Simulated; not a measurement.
# Ti2O3: tests of the settings

The task, for Ti2O3: test the smearing width on a coarse mesh, then test the ratio of density to wavefunction cutoff, then make a cell with atoms moved and axes strained at random.

Method: DFT PBEsol, scalar-relativistic, plane waves, PAW.

**1. The starting structure**

Symmetry: R-3c, No. 167, trigonal system. Conventional cell: a = 5.149 Å, b = 5.149 Å, c = 13.642 Å, α = 90.00°, β = 90.00°, γ = 120.00°. Around Ti (site symmetry 3) lie 6 O at 2.01 to 2.08 Å. Around O (site symmetry 2) lie 4 Ti at 2.01 to 2.08 Å.

Coordinates:

```cif
data_structure
_symmetry_space_group_name_H-M 'P 1'
_symmetry_Int_Tables_number 1
_cell_length_a 5.4328
_cell_length_b 5.4328
_cell_length_c 5.4328
_cell_angle_alpha 56.573
_cell_angle_beta 56.573
_cell_angle_gamma 56.573
_cell_volume 104.41
loop_
_atom_site_label
_atom_site_type_symbol
_atom_site_fract_x
_atom_site_fract_y
_atom_site_fract_z
_atom_site_occupancy
Ti1 Ti 0.84500 0.84500 0.84500 1
Ti2 Ti 0.65500 0.65500 0.65500 1
Ti3 Ti 0.15500 0.15500 0.15500 1
Ti4 Ti 0.34500 0.34500 0.34500 1
O1 O 0.06700 0.43300 0.75000 1
O2 O 0.75000 0.06700 0.43300 1
O3 O 0.43300 0.75000 0.06700 1
O4 O 0.93300 0.56700 0.25000 1
O5 O 0.25000 0.93300 0.56700 1
O6 O 0.56700 0.25000 0.93300 1
```

The structure comes from the Crystallography Open Database; it is used as listed.

**2. The base input**

Input file input.yaml:

```yaml
crystal:
  lattice:
    - [2.5745011249, 1.4863889175, 4.54733]
    - [-2.5745011249, 1.4863889175, 4.54733]
    - [0.0, -2.972777835, 4.54733]
  atoms:
    - { symbol: Ti, position: [0.845, 0.845, 0.845] }
    - { symbol: Ti, position: [0.655, 0.655, 0.655] }
    - { symbol: Ti, position: [0.155, 0.155, 0.155] }
    - { symbol: Ti, position: [0.345, 0.345, 0.345] }
    - { symbol: O, position: [0.067, 0.433, 0.75] }
    - { symbol: O, position: [0.75, 0.067, 0.433] }
    - { symbol: O, position: [0.433, 0.75, 0.067] }
    - { symbol: O, position: [0.933, 0.567, 0.25] }
    - { symbol: O, position: [0.25, 0.933, 0.567] }
    - { symbol: O, position: [0.567, 0.25, 0.933] }
basis:
  ecutwfc: 420
kpoints:
  mp_grid: { grid: [12, 12, 12] }
hamiltonian:
  xc: pbesol
scf:
  occupations: { method: gaussian, width: 0.1 }
output:
  forces: true
  stress: true
  eigenvalues: true
  populations: true
```

Its results, from an earlier run: -1327.5230 eV/atom at zero smearing, pressure -6.49 GPa, largest force 0.299 eV/Å, no gap on the mesh, in 7 SCF cycles and 77 s.

**3. Smearing width on a coarse mesh set to Gaussian 0.01 eV**

Edit input.yaml of step 2 so:

```diff
@@ -19,3 +19,3 @@
 kpoints:
-  mp_grid: { grid: [12, 12, 12] }
+  mp_grid: { grid: [6, 6, 6] }
 hamiltonian:
@@ -23,3 +23,3 @@
 scf:
-  occupations: { method: gaussian, width: 0.1 }
+  occupations: { method: gaussian, width: 0.01 }
 output:
@@ -28,2 +28 @@
   eigenvalues: true
-  populations: true
```

The run is started by

```bash
$ dft run input.yaml --threads 2 --pin off --max-ram 5120MiB --backend cpu --events-out ev --progress --plain --runs-dir out
```

What it wrote, shortened:

```text
Warning: RAYON_NUM_THREADS=2 ignored (pool sized by the plan → 2); use --threads N
[...]
Pseudopotentials: kind: paw
Pseudopotential: Ti, paw, valence charge 12, recommended cutoff 420 eV (normal), Ti.paw
Pseudopotential: O, paw, valence charge 6, recommended cutoff 420 eV (normal), O.paw
Functional definition: PBEsol
[...]
Crystal: 10 atoms, lattice volume = 104.408 Å³
Basis set: ecut = 420 eV, 2019 PW (Γ), exchange–correlation on 80×80×80 points (8 copies of the dense FFT grid, shifted against one another)
Bands: 52, of which v1, the nominal top of the filled ones, is band 42 counted from 1 (41 counted from 0)
Symmetry: 12 space group operations
Space group: R-3c (ITA 167), of the structure as read, at distance tolerance 4.7e-5 Å
k-points: 32 of 216
[...]
SCF iter   1: F=—  HF=-13275.298052 eV  |F-HF|=—  |Δ(HF+E_count)|=         —  Δρ=1.80e-2  dr2=2.55e-1  ethr=1.77e-3  ⟨swp⟩=5.6  Hψ=6116  notcnv=0
[...]
SCF iter   7: F=-13275.228914 eV  HF=-13275.228914 eV  |F-HF|=4.00e-9  |Δ(HF+E_count)|=   1.91e-7  Δρ=2.83e-6  dr2=3.66e-9  ethr=1.19e-10  ⟨swp⟩=6.4  Hψ=5684  notcnv=0
[...]
SCF converged after 7 iterations
Free energy (F): -13275.228914 eV
[...]
E sigma→0 (E₀):  -13275.228853 eV
Entropy (-TS):   -0.000123 eV (-0.012 meV/atom)
Fermi energy:    13.305369 eV
[...]
--- Forces (eV/Å), atoms counted from 1 ---
  atom   1  Ti     0.00000000     0.00000000     0.00122758
  atom   2  Ti     0.00000000    -0.00000000    -0.00122758
  atom   3  Ti    -0.00000000    -0.00000000    -0.00122758
  atom   4  Ti    -0.00000000     0.00000000     0.00122758
  atom   5  O     -0.31290404    -0.00000000    -0.00000000
  atom   6  O      0.15645202    -0.27098285     0.00000000
  atom   7  O      0.15645202     0.27098285    -0.00000000
  atom   8  O      0.31290404     0.00000000     0.00000000
[...]
--- Stress (GPa, compression-positive) ---
       -8.490130      -0.000000      -0.000000
       -0.000000      -8.490130       0.000000
       -0.000000       0.000000      -2.503722
  P = ⅓ Tr σ = -6.4947 GPa (-64.947 kbar)
--- Band table (eV; the first three rows and the last of 32) ---
[...]
```

Run time: 9.4 s. Hardware: 2 threads of Intel Xeon at 2.50GHz (Skylake/Cascade Lake), shared host; peak memory 0.5 GiB.

Read-out: -1327.5229 eV/atom at zero smearing, pressure -6.49 GPa, largest force 0.313 eV/Å and no gap on the mesh.

**4. Smearing width on a coarse mesh set to Gaussian 0.05 eV**

Edit input.yaml of step 3 so:

```diff
@@ -23,3 +23,3 @@
 scf:
-  occupations: { method: gaussian, width: 0.01 }
+  occupations: { method: gaussian, width: 0.05 }
 output:
```

The run is started by

```bash
$ dft run input.yaml --threads 2 --pin off --max-ram 5120MiB --backend cpu --events-out ev --progress --plain --runs-dir out
```

What it wrote, shortened:

```text
Warning: RAYON_NUM_THREADS=2 ignored (pool sized by the plan → 2); use --threads N
[...]
Pseudopotentials: kind: paw
Pseudopotential: Ti, paw, valence charge 12, recommended cutoff 420 eV (normal), Ti.paw
Pseudopotential: O, paw, valence charge 6, recommended cutoff 420 eV (normal), O.paw
Functional definition: PBEsol
[...]
Crystal: 10 atoms, lattice volume = 104.408 Å³
Basis set: ecut = 420 eV, 2019 PW (Γ), exchange–correlation on 80×80×80 points (8 copies of the dense FFT grid, shifted against one another)
Bands: 52, of which v1, the nominal top of the filled ones, is band 42 counted from 1 (41 counted from 0)
Symmetry: 12 space group operations
Space group: R-3c (ITA 167), of the structure as read, at distance tolerance 4.7e-5 Å
k-points: 32 of 216
[...]
SCF iter   1: F=—  HF=-13275.299774 eV  |F-HF|=—  |Δ(HF+E_count)|=         —  Δρ=1.80e-2  dr2=2.55e-1  ethr=1.77e-3  ⟨swp⟩=5.1  Hψ=6285  notcnv=0
[...]
SCF converged after 7 iterations
Free energy (F): -13275.230667 eV
[...]
E sigma→0 (E₀):  -13275.228615 eV
Entropy (-TS):   -0.004102 eV (-0.410 meV/atom)
Fermi energy:    13.284588 eV
[...]
--- Forces (eV/Å), atoms counted from 1 ---
  atom   1  Ti     0.00000000     0.00000000     0.01630635
  atom   2  Ti     0.00000000    -0.00000000    -0.01630635
  atom   3  Ti    -0.00000000    -0.00000000    -0.01630635
  atom   4  Ti    -0.00000000     0.00000000     0.01630635
  atom   5  O     -0.30236725    -0.00000000    -0.00000000
  atom   6  O      0.15118362    -0.26185772     0.00000000
  atom   7  O      0.15118362     0.26185772     0.00000000
  atom   8  O      0.30236725     0.00000000     0.00000000
[...]
--- Stress (GPa, compression-positive) ---
       -8.555399      -0.000000      -0.000000
       -0.000000      -8.555399       0.000000
       -0.000000       0.000000      -2.368609
  P = ⅓ Tr σ = -6.4931 GPa (-64.931 kbar)
--- Band table (eV; the first three rows and the last of 32) ---
[...]
```

Wall time 11 s (2 threads of Intel Xeon at 2.50GHz (Skylake/Cascade Lake), shared host); peak memory 0.5 GiB.

This run gives -1327.5229 eV/atom at zero smearing, pressure -6.49 GPa, largest force 0.302 eV/Å and no gap on the mesh.

**5. Smearing width on a coarse mesh: Gaussian 0.2 eV**

Edit input.yaml of step 4 so:

```diff
@@ -23,3 +23,3 @@
 scf:
-  occupations: { method: gaussian, width: 0.05 }
+  occupations: { method: gaussian, width: 0.2 }
 output:
```

The run is started by

```bash
$ dft run input.yaml --threads 2 --pin off --max-ram 5120MiB --backend cpu --events-out ev --progress --plain --runs-dir out
```

What it wrote, shortened:

```text
Warning: RAYON_NUM_THREADS=2 ignored (pool sized by the plan → 2); use --threads N
[...]
Pseudopotentials: kind: paw
Pseudopotential: Ti, paw, valence charge 12, recommended cutoff 420 eV (normal), Ti.paw
Pseudopotential: O, paw, valence charge 6, recommended cutoff 420 eV (normal), O.paw
Functional definition: PBEsol
[...]
Crystal: 10 atoms, lattice volume = 104.408 Å³
Basis set: ecut = 420 eV, 2019 PW (Γ), exchange–correlation on 80×80×80 points (8 copies of the dense FFT grid, shifted against one another)
Bands: 52, of which v1, the nominal top of the filled ones, is band 42 counted from 1 (41 counted from 0)
Symmetry: 12 space group operations
Space group: R-3c (ITA 167), of the structure as read, at distance tolerance 4.7e-5 Å
k-points: 32 of 216
[...]
SCF iter   1: F=—  HF=-13275.329345 eV  |F-HF|=—  |Δ(HF+E_count)|=         —  Δρ=1.79e-2  dr2=2.54e-1  ethr=1.77e-3  ⟨swp⟩=4.0  Hψ=5928  notcnv=0
[...]
SCF converged after 6 iterations
Free energy (F): -13275.260571 eV
[...]
E sigma→0 (E₀):  -13275.226968 eV
Entropy (-TS):   -0.067207 eV (-6.721 meV/atom)
Fermi energy:    13.212436 eV
[...]
--- Forces (eV/Å), atoms counted from 1 ---
  atom   1  Ti     0.00000000     0.00000000     0.06580124
  atom   2  Ti     0.00000000    -0.00000000    -0.06580124
  atom   3  Ti     0.00000000    -0.00000000    -0.06580124
  atom   4  Ti     0.00000000     0.00000000     0.06580124
  atom   5  O     -0.29740296    -0.00000000    -0.00000000
  atom   6  O      0.14870148    -0.25755852     0.00000000
  atom   7  O      0.14870148     0.25755852    -0.00000000
  atom   8  O      0.29740296     0.00000000     0.00000000
[...]
--- Stress (GPa, compression-positive) ---
       -8.720382      -0.000000      -0.000000
       -0.000000      -8.720382       0.000000
       -0.000000       0.000000      -1.845781
  P = ⅓ Tr σ = -6.4288 GPa (-64.288 kbar)
--- Band table (eV; the first three rows and the last of 32) ---
[...]
```

It took 10 s on 2 threads of Intel Xeon at 2.50GHz (Skylake/Cascade Lake), shared host; peak memory 0.5 GiB.

Read-out: -1327.5227 eV/atom at zero smearing, pressure -6.43 GPa, largest force 0.297 eV/Å and no gap on the mesh.

**6. Smearing width on a coarse mesh set to Gaussian 0.4 eV**

Edit input.yaml of step 5 so:

```diff
@@ -23,3 +23,3 @@
 scf:
-  occupations: { method: gaussian, width: 0.2 }
+  occupations: { method: gaussian, width: 0.4 }
 output:
```

The run is started by

```bash
$ dft run input.yaml --threads 2 --pin off --max-ram 5120MiB --backend cpu --events-out ev --progress --plain --runs-dir out
```

What it wrote, shortened:

```text
Warning: RAYON_NUM_THREADS=2 ignored (pool sized by the plan → 2); use --threads N
[...]
Pseudopotentials: kind: paw
Pseudopotential: Ti, paw, valence charge 12, recommended cutoff 420 eV (normal), Ti.paw
Pseudopotential: O, paw, valence charge 6, recommended cutoff 420 eV (normal), O.paw
Functional definition: PBEsol
[...]
Crystal: 10 atoms, lattice volume = 104.408 Å³
Basis set: ecut = 420 eV, 2019 PW (Γ), exchange–correlation on 80×80×80 points (8 copies of the dense FFT grid, shifted against one another)
Bands: 52, of which v1, the nominal top of the filled ones, is band 42 counted from 1 (41 counted from 0)
Symmetry: 12 space group operations
Space group: R-3c (ITA 167), of the structure as read, at distance tolerance 4.7e-5 Å
k-points: 32 of 216
[...]
SCF iter   1: F=—  HF=-13275.446275 eV  |F-HF|=—  |Δ(HF+E_count)|=         —  Δρ=1.78e-2  dr2=2.52e-1  ethr=1.77e-3  ⟨swp⟩=4.0  Hψ=5927  notcnv=0
[...]
SCF converged after 6 iterations
Free energy (F): -13275.378709 eV
[...]
E sigma→0 (E₀):  -13275.201409 eV
Entropy (-TS):   -0.354600 eV (-35.460 meV/atom)
Fermi energy:    13.136503 eV
[...]
--- Forces (eV/Å), atoms counted from 1 ---
  atom   1  Ti     0.00000000     0.00000000     0.16540426
  atom   2  Ti     0.00000000    -0.00000000    -0.16540426
  atom   3  Ti    -0.00000000    -0.00000000    -0.16540426
  atom   4  Ti    -0.00000000     0.00000000     0.16540426
  atom   5  O     -0.28350112    -0.00000000    -0.00000000
  atom   6  O      0.14175056    -0.24551917     0.00000000
  atom   7  O      0.14175056     0.24551917     0.00000000
  atom   8  O      0.28350112     0.00000000     0.00000000
[...]
--- Stress (GPa, compression-positive) ---
       -8.669502      -0.000000      -0.000000
       -0.000000      -8.669502       0.000000
       -0.000000       0.000000      -0.757712
  P = ⅓ Tr σ = -6.0322 GPa (-60.322 kbar)
--- Band table (eV; the first three rows and the last of 32) ---
[...]
```

It took 8.1 s on 2 threads of Intel Xeon at 2.50GHz (Skylake/Cascade Lake), shared host; peak memory 0.5 GiB.

Read-out: -1327.5201 eV/atom at zero smearing, pressure -6.03 GPa, largest force 0.284 eV/Å and no gap on the mesh.

**7. The sweep of the smearing width on a coarse mesh side by side**

Energies are per atom, extrapolated to zero smearing, and count from the base run (12×12×12 mesh through Γ, Gaussian smearing of 0.1 eV). Pressure is positive in compression.

```
rule, width (eV)  ΔE (meV/atom)  ΔF, free energy (meV/atom)  pressure (GPa)  largest change of a force component (eV/Å)  SCF cycles  CPU time
   Gaussian 0.01           0.06                        0.78           -6.49                                       0.033           7      18 s
   Gaussian 0.05           0.09                        0.61           -6.49                                       0.018           7      21 s
    Gaussian 0.1           0.06                        0.02           -6.49                                       0.001           7      22 s
    Gaussian 0.2           0.25                       -2.38           -6.43                                       0.032           6      19 s
    Gaussian 0.4           2.81                       -14.2           -6.03                                       0.131           6      15 s
```

Times: CPU seconds on a shared machine, a rough guide.

The free energy moves by up to 14.2 meV/atom (Gaussian 0.4), the energy extrapolated to zero width by up to 2.81. For the widths that shift F most, the extrapolation takes out most of the shift. 

[end of part 1 of 2]
